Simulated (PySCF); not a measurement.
# 4-methyl-1-fluorobenzene: NMR shifts and electronic excitations in gas and solvents

Aim: compute the NMR shifts and electronic excitations of 4-methyl-1-fluorobenzene (`Cc1ccc(F)cc1`), and see what a dielectric continuum does where one was used.

Computed with PySCF 2.14.0, with density-fitted response routines of our own, on a single molecule, in the gas phase or a continuum. Atoms are numbered from 0 throughout.

**The experiment to reproduce.**

G. Saielli, R. Bini, A. Bagno, Computational 19F NMR. 2. Organic compounds, RSC Adv. 2014, ESI (exp. from Berger-Braun-Kalinowski 1994 and Everett 1995) reports: ¹⁹F shift of F5 against CFCl3 (phase not stated) -119.2 ppm.

The results are compared with them further down.

## Step 1: The starting structure

15 atoms, charge 0, multiplicity 1; geometry from: GFN2-xTB. The atoms were then displaced at random by about 0.01 Å, so the start is not that level's minimum.

Bonds of the start (Å): C0–C1 1.53, C1–C2 1.40, C2–C3 1.33, C3–C4 1.39, C4–F5 1.35, C4–C6 1.39, C6–C7 1.39, C7–C1 1.39, C0–H8 1.07, C0–H9 1.07, C0–H10 1.09, C2–H11 1.09, C3–H12 1.11, C6–H13 1.09, C7–H14 1.05.

## Step 2: Optimising the geometry at PBE0-D3(BJ)/def2-SVP

What the job is given:

```
{"job": {"xc": "PBE0", "basis": "def2-SVP", "d3": "d3bj", "grid": 1, "shake": 0.01, "kind": "geom"}, "charge": 0, "multiplicity": 1}
C      2.236660    -0.260400    -0.043380
C      0.721330    -0.079400    -0.004870
C     -0.119190    -1.182840     0.153550
C     -1.442090    -1.044050     0.182300
C     -2.024050     0.208310     0.028250
F     -3.369370     0.362040     0.060340
C     -1.219410     1.332840    -0.130510
C      0.160590     1.184260    -0.154910
H      2.531440    -1.080300     0.569690
H      2.539190    -0.407240    -1.064230
H      2.705680     0.656510     0.327350
H      0.345920    -2.160180     0.280710
H     -2.149670    -1.889950     0.306390
H     -1.703430     2.307630    -0.237450
H      0.771070     2.035410    -0.280480
```

Launch:

```
> OMP_NUM_THREADS=1 python probes_run.py task.json out
```

The driver reads the jobs from task.json and runs them one after another.

Standard output:

```text
step   0  E = -370.11838278  max force = 0.081021
step   1  E = -370.12603353  max force = 0.019537
step   2  E = -370.12632341  max force = 0.004352
step   3  E = -370.12650413  max force = 0.002886
step   4  E = -370.12656049  max force = 0.001025
step   5  E = -370.12656224  max force = 0.000386
optimisation converged
```

Wall time 53 s (1 thread of Arm Neoverse V1, shared host); peak memory 0.58 GiB.

Step by step:

```csv
step,energy from step 0 (eV),largest force component (eV/Å)
0,0.0000,4.1663
1,-0.2082,1.0046
2,-0.2161,0.2238
3,-0.2210,0.1484
4,-0.2225,0.0527
5,-0.2226,0.0198
```

Distances of close pairs at the start and the end, largest changes first:

```csv
bond,before (Å),after (Å),change (Å)
C2–C3,1.330,1.393,+0.063
C7–H14,1.055,1.093,+0.039
C0–H8,1.065,1.100,+0.034
C0–H9,1.075,1.103,+0.028
C0–C1,1.527,1.502,-0.025
C4–F5,1.354,1.334,-0.021
C3–H12,1.110,1.091,-0.018
C1–C7,1.391,1.400,+0.010
```

The end geometry stands in the next job.

```csv
at the end point,value
point group (found at 0.08 Å tolerance),Cs
"rotational constants (GHz, main isotopes)","5.526, 1.431, 1.145"
dipole moment (D),1.77
```

## Step 3: Shielding tensors: PBE0/pcSseg-1 in benzene

What the job is given:

```
{"job": {"kind": "nmr", "xc": "PBE0", "basis": "pcSseg-1", "solvent": "benzene", "pop": true}, "charge": 0, "multiplicity": 1}
C      2.427032     0.056986    -0.200973
C      0.936245     0.204031    -0.095985
C      0.115028    -0.908948     0.119746
C     -1.270787    -0.787514     0.193655
C     -1.843277     0.469632     0.051039
F     -3.168446     0.598197     0.128493
C     -1.061696     1.597387    -0.164389
C      0.321769     1.454647    -0.235101
H      2.791331    -0.790280     0.398050
H      2.736805    -0.122826    -1.244203
H      2.946332     0.963678     0.141778
H      0.568426    -1.897010     0.236934
H     -1.913507    -1.652830     0.365126
H     -1.544034     2.571012    -0.268807
H      0.939975     2.341492    -0.399611
```

Method: GIAO PBE0/pcSseg-1 NMR shielding, non-relativistic, IEF-PCM benzene.

Standard output:

```text
coarse grid: 13032 points
cycle   1  E = -370.2372834932  dE =  1.247e+00  |g| = 4.943e-01  |ddm| = 3.705e+00
cycle   2  E = -370.2183538929  dE =  1.893e-02  |g| = 6.049e-01  |ddm| = 9.124e-01
cycle   3  E = -370.2867473002  dE = -6.839e-02  |g| = 8.905e-02  |ddm| = 5.035e-01
cycle   4  E = -370.2885276601  dE = -1.780e-03  |g| = 3.344e-02  |ddm| = 1.037e-01
cycle   5  E = -370.2887998523  dE = -2.722e-04  |g| = 9.874e-03  |ddm| = 3.470e-02
cycle   6  E = -370.2888221717  dE = -2.232e-05  |g| = 2.175e-03  |ddm| = 1.112e-02
cycle   7  E = -370.2888232483  dE = -1.077e-06  |g| = 4.825e-04  |ddm| = 2.536e-03
final grid: 127664 points
cycle   8  E = -370.3421385247  dE = -3.467e-05  |g| = 7.668e-03  |ddm| = 4.178e-02
cycle   9  E = -370.3421339246  dE =  4.600e-06  |g| = 9.401e-03  |ddm| = 1.622e-02
cycle  10  E = -370.3421531655  dE = -1.924e-05  |g| = 1.338e-03  |ddm| = 9.286e-03
cycle  11  E = -370.3421534696  dE = -3.040e-07  |g| = 1.600e-04  |ddm| = 1.275e-03
cycle  12  E = -370.3421534731  dE = -3.542e-09  |g| = 9.360e-05  |ddm| = 1.988e-04
cycle  13  E = -370.3421534752  dE = -2.089e-09  |g| = 2.567e-05  |ddm| = 1.050e-04
cycle  14  E = -370.3421534754  dE = -1.677e-10  |g| = 3.422e-06  |ddm| = 2.596e-05
converged SCF energy = -370.3421534754

GIAO shielding tensors (ppm)
atom      isotropic    diamagn.    paramagn.     s11        s22        s33       span
  0 C      162.299     243.908     -81.609    142.699    155.983    188.215     45.515
  1 C       45.745     260.941    -215.196    -56.519     17.230    176.525    233.045
  2 C       48.196     253.228    -205.032    -53.838     38.083    160.344    214.182
  3 C       64.070     256.197    -192.127    -22.619     49.365    165.464    188.084
  4 C       16.168     254.321    -238.153    -71.049     32.256     87.298    158.348
  5 F      297.714     477.442    -179.728    225.036    298.236    369.870    144.834
  6 C       64.027     256.402    -192.375    -22.713     49.379    165.416    188.129
  7 C       48.226     252.506    -204.280    -53.765     37.960    160.481    214.246
  8 H       28.979      28.367       0.612     24.055     28.337     34.545     10.489
  9 H       28.620      27.313       1.307     25.492     25.583     34.785      9.293
 10 H       28.976      28.101       0.875     24.054     28.325     34.550     10.496
 11 H       23.881      32.532      -8.650     20.177     23.615     27.852      7.676
 12 H       24.106      30.014      -5.908     20.587     24.781     26.949      6.362
 13 H       24.101      29.281      -5.180     20.583     24.774     26.948      6.366
 14 H       23.880      31.817      -7.937     20.172     23.618     27.850      7.678
```

Wall time 21 s (1 thread of Arm Neoverse V1, shared host); peak memory 0.89 GiB.

The references, computed at this level on geometries of the same kind, shield at (ppm): ¹H TMS 31.25, ¹³C TMS 184.9, ¹⁹F CFCl3 178.7. Their shielding less the atom's gives the shift. The references are single molecules in the same continuum, so shifts against H2O, NH3, PH3, H3PO4 or CFCl3 are not on the usual liquid scales and can be off by tens of ppm. Atoms listed in one row are averaged.

```csv
atoms,environment,σ (ppm),δ (ppm),measured
C4,aromatic carbon bearing fluorine,16.2,168.7,–
C1,substituted aromatic carbon,45.7,139.1,–
"C2, C7",aromatic CH,48.2,136.7,–
"C3, C6",aromatic CH,64.0,120.8,–
C0,methyl carbon on an aromatic ring,162.3,22.6,–
"H11, H14",hydrogen on an aromatic CH,23.88,7.37,–
"H12, H13",hydrogen on an aromatic CH,24.10,7.15,–
"H8, H9, H10",hydrogen on a methyl carbon on an aromatic ring,28.86,2.40,–
F5,aryl fluorine,297.7,-119.0,-119.2
```

Measured data from: G. Saielli, R. Bini, A. Bagno, Computational 19F NMR. 2. Organic compounds, RSC Adv. 2014, ESI (exp. from Berger-Braun-Kalinowski 1994 and Everett 1995), against CFCl3.

The run also stored atomic charges by several schemes (e):

```csv
atoms,Mulliken,IAO,Hirshfeld,ESP fit
C0,-0.14,-0.42,-0.11,-0.54
C1,-0.33,0.00,0.00,0.29
"C2, C7",-0.03,-0.15,-0.05,-0.27
"C3, C6",-0.16,-0.20,-0.07,-0.29
C4,0.32,0.28,0.08,0.35
F5,-0.28,-0.27,-0.09,-0.21
```

Mayer bond orders: C0–C1 1.07, C1–C2 1.40, C2–C3 1.42, C3–C4 1.43, C4–F5 0.89, C4–C6 1.42, C6–C7 1.42, C7–C1 1.40.

Ring of atoms C1, C2, C3, C4, C6, C7: NICS(0) -10.1, NICS(1) -11.3, NICS(1)zz -27.4 ppm (means of both faces).

## Step 4: Shielding tensors: PBE0/pcSseg-1 in chloroform

Settings changed since step 3:

```diff
@@ -1,2 +1,2 @@
-{"job": {"kind": "nmr", "xc": "PBE0", "basis": "pcSseg-1", "solvent": "benzene", "pop": true}, "charge": 0, "multiplicity": 1}
+{"job": {"kind": "nmr", "xc": "PBE0", "basis": "pcSseg-1", "solvent": "chloroform", "pop": false}, "charge": 0, "multiplicity": 1}
 C      2.427032     0.056986    -0.200973
```

Level: GIAO PBE0/pcSseg-1 NMR shielding, non-relativistic, IEF-PCM chloroform.

Standard output:

```text
coarse grid: 13032 points
cycle   1  E = -370.2392925406  dE =  1.245e+00  |g| = 4.919e-01  |ddm| = 3.704e+00
cycle   2  E = -370.2215297945  dE =  1.776e-02  |g| = 5.985e-01  |ddm| = 8.915e-01
cycle   3  E = -370.2883933074  dE = -6.686e-02  |g| = 8.439e-02  |ddm| = 4.881e-01
cycle   4  E = -370.2899586892  dE = -1.565e-03  |g| = 3.155e-02  |ddm| = 9.351e-02
cycle   5  E = -370.2901987467  dE = -2.401e-04  |g| = 9.075e-03  |ddm| = 3.171e-02
cycle   6  E = -370.2902178163  dE = -1.907e-05  |g| = 2.052e-03  |ddm| = 9.824e-03
cycle   7  E = -370.2902187917  dE = -9.754e-07  |g| = 4.270e-04  |ddm| = 2.317e-03
final grid: 127664 points
cycle   8  E = -370.3435226462  dE = -3.499e-05  |g| = 7.584e-03  |ddm| = 4.206e-02
cycle   9  E = -370.3435188487  dE =  3.798e-06  |g| = 9.138e-03  |ddm| = 1.568e-02
cycle  10  E = -370.3435370382  dE = -1.819e-05  |g| = 1.301e-03  |ddm| = 8.845e-03
cycle  11  E = -370.3435373191  dE = -2.809e-07  |g| = 1.433e-04  |ddm| = 1.203e-03
cycle  12  E = -370.3435373222  dE = -3.102e-09  |g| = 6.945e-05  |ddm| = 1.625e-04
cycle  13  E = -370.3435373233  dE = -1.035e-09  |g| = 2.703e-05  |ddm| = 8.251e-05
cycle  14  E = -370.3435373235  dE = -1.866e-10  |g| = 3.681e-06  |ddm| = 2.633e-05
converged SCF energy = -370.3435373235

GIAO shielding tensors (ppm)
atom      isotropic    diamagn.    paramagn.     s11        s22        s33       span
  0 C      162.507     243.893     -81.386    143.133    155.985    188.403     45.271
  1 C       45.080     260.998    -215.918    -57.127     15.720    176.647    233.774
  2 C       48.005     253.132    -205.126    -53.857     37.063    160.809    214.665
  3 C       64.103     256.143    -192.040    -22.427     48.934    165.802    188.230
  4 C       16.340     254.583    -238.243    -70.981     33.103     86.897    157.878
  5 F      299.701     477.628    -177.927    228.268    300.257    370.577    142.309
  6 C       64.060     256.356    -192.295    -22.521     48.947    165.754    188.275
  7 C       48.031     252.400    -204.369    -53.787     36.938    160.943    214.730
  8 H       28.939      28.308       0.631     24.001     28.286     34.529     10.529
  9 H       28.602      27.251       1.351     25.463     25.558     34.786      9.323
 10 H       28.936      28.042       0.893     23.999     28.274     34.534     10.535
 11 H       23.799      32.464      -8.665     20.061     23.574     27.760      7.699
 12 H       24.039      29.959      -5.920     20.496     24.749     26.873      6.378
 13 H       24.035      29.235      -5.200     20.491     24.742     26.872      6.382
 14 H       23.797      31.762      -7.964     20.057     23.577     27.758      7.701
```

Wall time 19 s (1 thread of Arm Neoverse V1, shared host); peak memory 0.94 GiB.

Key values: δ C4 168.8, C1 140.1, C2 137.1, C3 121.1, H11 7.45, H12 7.21 ppm (means over like atoms).

## Step 5: Shielding tensors: WP04/pcSseg-1 in chloroform

Settings changed since step 4:

```diff
@@ -1,2 +1,2 @@
-{"job": {"kind": "nmr", "xc": "PBE0", "basis": "pcSseg-1", "solvent": "chloroform", "pop": false}, "charge": 0, "multiplicity": 1}
+{"job": {"kind": "nmr", "xc": "WP04", "basis": "pcSseg-1", "solvent": "chloroform", "pop": false}, "charge": 0, "multiplicity": 1}
 C      2.427032     0.056986    -0.200973
```

With the program's defaults for keys left out, this is: GIAO WP04/pcSseg-1 NMR shielding, non-relativistic, IEF-PCM chloroform.

Standard output:

```text
coarse grid: 13032 points
cycle   1  E = -379.0005784175  dE =  1.071e+00  |g| = 8.287e-01  |ddm| = 3.841e+00
cycle   2  E = -378.9169341031  dE =  8.364e-02  |g| = 1.091e+00  |ddm| = 1.554e+00
cycle   3  E = -379.1257540199  dE = -2.088e-01  |g| = 1.763e-01  |ddm| = 9.393e-01
cycle   4  E = -379.1329244966  dE = -7.170e-03  |g| = 4.369e-02  |ddm| = 1.736e-01
cycle   5  E = -379.1333256604  dE = -4.012e-04  |g| = 2.114e-02  |ddm| = 4.968e-02
cycle   6  E = -379.1334365353  dE = -1.109e-04  |g| = 2.918e-03  |ddm| = 2.217e-02
cycle   7  E = -379.1334384618  dE = -1.926e-06  |g| = 1.004e-03  |ddm| = 3.463e-03
final grid: 127664 points
cycle   8  E = -379.2122611388  dE = -5.762e-05  |g| = 9.188e-03  |ddm| = 5.711e-02
cycle   9  E = -379.2122455091  dE =  1.563e-05  |g| = 1.303e-02  |ddm| = 1.921e-02
cycle  10  E = -379.2122805675  dE = -3.506e-05  |g| = 1.707e-03  |ddm| = 1.197e-02
cycle  11  E = -379.2122811088  dE = -5.412e-07  |g| = 2.313e-04  |ddm| = 1.563e-03
cycle  12  E = -379.2122811127  dE = -3.895e-09  |g| = 1.900e-04  |ddm| = 3.236e-04
cycle  13  E = -379.2122811219  dE = -9.240e-09  |g| = 3.194e-05  |ddm| = 1.871e-04
cycle  14  E = -379.2122811221  dE = -2.433e-10  |g| = 1.059e-05  |ddm| = 3.335e-05
converged SCF energy = -379.2122811221

GIAO shielding tensors (ppm)
atom      isotropic    diamagn.    paramagn.     s11        s22        s33       span
  0 C      149.561     245.808     -96.247    132.227    142.816    173.640     41.413
  1 C       31.373     260.957    -229.584    -69.790      1.905    162.004    231.794
  2 C       36.464     254.927    -218.462    -66.324     26.320    149.397    215.721
  3 C       51.812     257.353    -205.540    -34.677     36.055    154.059    188.736
  4 C        3.017     256.730    -253.714    -81.997     19.141     71.907    153.904
  5 F      303.378     481.603    -178.225    233.231    311.897    365.006    131.774
  6 C       51.778     257.199    -205.421    -34.759     36.077    154.014    188.772
  7 C       36.491     253.801    -217.309    -66.251     26.204    149.521    215.772
  8 H       29.293      28.987       0.306     24.674     28.788     34.418      9.744
  9 H       29.018      27.861       1.156     26.096     26.240     34.717      8.621
 10 H       29.291      28.338       0.952     24.674     28.776     34.423      9.749
 11 H       24.415      33.503      -9.088     20.792     23.989     28.463      7.671
 12 H       24.611      30.504      -5.893     21.135     25.052     27.647      6.512
 13 H       24.607      29.489      -4.881     21.131     25.046     27.646      6.516
 14 H       24.414      32.435      -8.021     20.788     23.992     28.461      7.672
```

Wall time 19 s (1 thread of Arm Neoverse V1, shared host); peak memory 0.96 GiB.

Key values: δ C4 170.1, C1 141.7, C2 136.6, C3 121.3, H11 7.13, H12 6.94 ppm (means over like atoms).

## Step 6: Shielding tensors: wB97X-D/pcSseg-1 in chloroform

Settings changed since step 5:

```diff
@@ -1,2 +1,2 @@
-{"job": {"kind": "nmr", "xc": "WP04", "basis": "pcSseg-1", "solvent": "chloroform", "pop": false}, "charge": 0, "multiplicity": 1}
+{"job": {"kind": "nmr", "xc": "wB97X-D", "basis": "pcSseg-1", "solvent": "chloroform", "pop": false}, "charge": 0, "multiplicity": 1}
 C      2.427032     0.056986    -0.200973
```

Level: GIAO wB97X-D/pcSseg-1 NMR shielding, non-relativistic, IEF-PCM chloroform.

Standard output:

```text
coarse grid: 13032 points
cycle   1  E = -370.5314241363  dE =  1.560e+00  |g| = 4.853e-01  |ddm| = 3.680e+00
cycle   2  E = -370.5436676603  dE = -1.224e-02  |g| = 4.880e-01  |ddm| = 7.280e-01
cycle   3  E = -370.5797788634  dE = -3.611e-02  |g| = 5.090e-02  |ddm| = 3.381e-01
cycle   4  E = -370.5802693132  dE = -4.904e-04  |g| = 2.239e-02  |ddm| = 6.128e-02
cycle   5  E = -370.5803817986  dE = -1.125e-04  |g| = 4.910e-03  |ddm| = 2.647e-02
cycle   6  E = -370.5803874318  dE = -5.633e-06  |g| = 1.059e-03  |ddm| = 5.542e-03
final grid: 127664 points
cycle   7  E = -370.6383392949  dE = -1.526e-04  |g| = 5.552e-03  |ddm| = 6.047e-02
cycle   8  E = -370.6383407074  dE = -1.413e-06  |g| = 5.529e-03  |ddm| = 1.195e-02
cycle   9  E = -370.6383450492  dE = -4.342e-06  |g| = 5.104e-04  |ddm| = 4.092e-03
cycle  10  E = -370.6383451056  dE = -5.638e-08  |g| = 2.465e-04  |ddm| = 1.175e-03
cycle  11  E = -370.6383451197  dE = -1.411e-08  |g| = 4.211e-05  |ddm| = 2.502e-04
cycle  12  E = -370.6383451207  dE = -9.408e-10  |g| = 2.108e-05  |ddm| = 1.055e-04
converged SCF energy = -370.6383451207

GIAO shielding tensors (ppm)
atom      isotropic    diamagn.    paramagn.     s11        s22        s33       span
  0 C      162.865     243.391     -80.526    143.500    157.129    187.966     44.467
  1 C       43.863     261.306    -217.443    -60.892     15.485    176.998    237.889
  2 C       46.883     253.998    -207.115    -57.222     36.509    161.362    218.583
  3 C       62.989     256.748    -193.759    -25.116     48.177    165.907    191.024
  4 C       15.106     255.097    -239.991    -75.145     33.802     86.661    161.805
  5 F      307.866     477.770    -169.904    239.414    309.920    374.265    134.851
  6 C       62.953     256.992    -194.039    -25.201     48.195    165.865    191.066
  7 C       46.907     253.383    -206.476    -57.167     36.391    161.498    218.665
  8 H       29.066      28.365       0.701     24.098     28.429     34.670     10.572
  9 H       28.754      27.333       1.421     25.634     25.734     34.895      9.260
 10 H       29.063      28.091       0.972     24.098     28.418     34.673     10.575
 11 H       23.887      32.568      -8.681     20.192     23.620     27.849      7.656
 12 H       24.128      30.006      -5.879     20.598     24.804     26.980      6.382
 13 H       24.122      29.249      -5.126     20.592     24.797     26.978      6.387
 14 H       23.887      31.816      -7.929     20.189     23.623     27.848      7.658
```

Wall time 24 s (1 thread of Arm Neoverse V1, shared host); peak memory 0.9 GiB.

In short: δ C4 170.2, C1 141.4, C2 138.4, C3 122.3, H11 7.47, H12 7.24 ppm (means over like atoms).

## Step 7: Ultraviolet spectrum: CAM-B3LYP/def2-SVPD

Settings changed since step 6:

```diff
@@ -1,2 +1,2 @@
-{"job": {"kind": "nmr", "xc": "wB97X-D", "basis": "pcSseg-1", "solvent": "chloroform", "pop": false}, "charge": 0, "multiplicity": 1}
+{"job": {"kind": "uv", "xc": "CAM-B3LYP", "basis": "def2-SVPD", "dynamic": true, "nstates": 6, "ntriplets": 0}, "charge": 0, "multiplicity": 1}
 C      2.427032     0.056986    -0.200973
```

Method: TDDFT CAM-B3LYP/def2-SVPD, vertical, gas phase, core orbitals frozen in the response.

Standard output:

```text
coarse grid: 13032 points
cycle   1  E = -370.2511438256  dE =  1.418e+00  |g| = 4.687e-01  |ddm| = 9.920e+00
cycle   2  E = -370.2557062281  dE = -4.562e-03  |g| = 5.004e-01  |ddm| = 1.960e+00
cycle   3  E = -370.2987519693  dE = -4.305e-02  |g| = 6.307e-02  |ddm| = 8.251e-01
cycle   4  E = -370.2994420711  dE = -6.901e-04  |g| = 2.973e-02  |ddm| = 2.325e-01
cycle   5  E = -370.2996552010  dE = -2.131e-04  |g| = 5.845e-03  |ddm| = 9.596e-02
cycle   6  E = -370.2996625293  dE = -7.328e-06  |g| = 1.869e-03  |ddm| = 2.254e-02
final grid: 127664 points
cycle   7  E = -370.3683715868  dE = -3.417e-05  |g| = 3.117e-03  |ddm| = 1.817e-01
cycle   8  E = -370.3683713153  dE =  2.715e-07  |g| = 3.540e-03  |ddm| = 2.264e-02
cycle   9  E = -370.3683738600  dE = -2.545e-06  |g| = 3.978e-04  |ddm| = 7.186e-03
cycle  10  E = -370.3683738883  dE = -2.831e-08  |g| = 1.490e-04  |ddm| = 1.196e-03
cycle  11  E = -370.3683738935  dE = -5.238e-09  |g| = 3.371e-05  |ddm| = 5.428e-04
cycle  12  E = -370.3683738938  dE = -2.750e-10  |g| = 1.166e-05  |ddm| = 1.175e-04
converged SCF energy = -370.3683738938

Static polarisability (au): isotropic 80.487, principal 51.151 87.747 102.562

Singlet excitations
state   eV       nm        f      main configurations
  1   5.2686    235.3   0.02016   H->L 0.75, H-1->L+1 0.24
  2   6.0693    204.3   0.02134   H->L+1 0.63, H-1->L 0.36
  3   6.8383    181.3   0.00014   H->L+2 0.90
  4   7.0037    177.0   0.69890   H-1->L 0.62, H->L+1 0.35
  5   7.0692    175.4   0.47123   H-1->L+1 0.73, H->L 0.23
  6   7.3981    167.6   0.00932   H->L+3 0.60, H->L+5 0.29
```

It took 46 s on 1 thread of Arm Neoverse V1, shared host; peak memory 1 GiB.

Frontier orbitals and where they lie:

```csv
orbital,eV,atoms
HOMO−3,-11.59,"C6 12 %, C3 12 %, F5 12 %"
HOMO−2,-11.21,"C7 12 %, C2 12 %, C1 11 %"
HOMO−1,-8.81,"C6 20 %, C3 20 %, C7 20 %"
HOMO,-8.14,"C1 22 %, C4 19 %, F5 10 %"
LUMO,0.52,"C7 18 %, C2 18 %, C3 18 %"
LUMO+1,0.92,"C1 21 %, C4 19 %, C2 10 %"
LUMO+2,1.37,"C0 26 %, C2 9 %, C7 9 %"
```

With each of the 6 states as a Gaussian band of 0.4 eV half-width at 1/e, the curve within the window shown has maxima at 234 nm (ε 830), 176 nm (ε 47,000) L/(mol cm). Beyond the last state computed it falls off for lack of states. The curve at chosen wavelengths:

nm, ε (L/mol/cm) and a bar:
```
      161       3216 ##
      165      11611 ########
      169      27007 ##################
      173      42388 ############################
      178      45920 ##############################
      182      35011 #######################
      186      20683 #############
      190       9907 ######
      194       4186 ###
      198       1902 #
      203       1109 #
      207        919 #
      211        776 
      215        662 
      219        617 
      223        652 
      228        755 
      232        821 
      236        828 
      240        768 
      244        656 
      248        518 
      253        348 
      257        236 
      261        151 
      265         92
```

Ground-state properties from the same run:

```csv
property,computed
dipole moment (D),1.97
polarisability (Å³),11.93
HOMO–LUMO gap (eV),8.66
−ε(HOMO) (eV),8.14
C6 with itself (au),2545
```

[end of part 1 of 2]
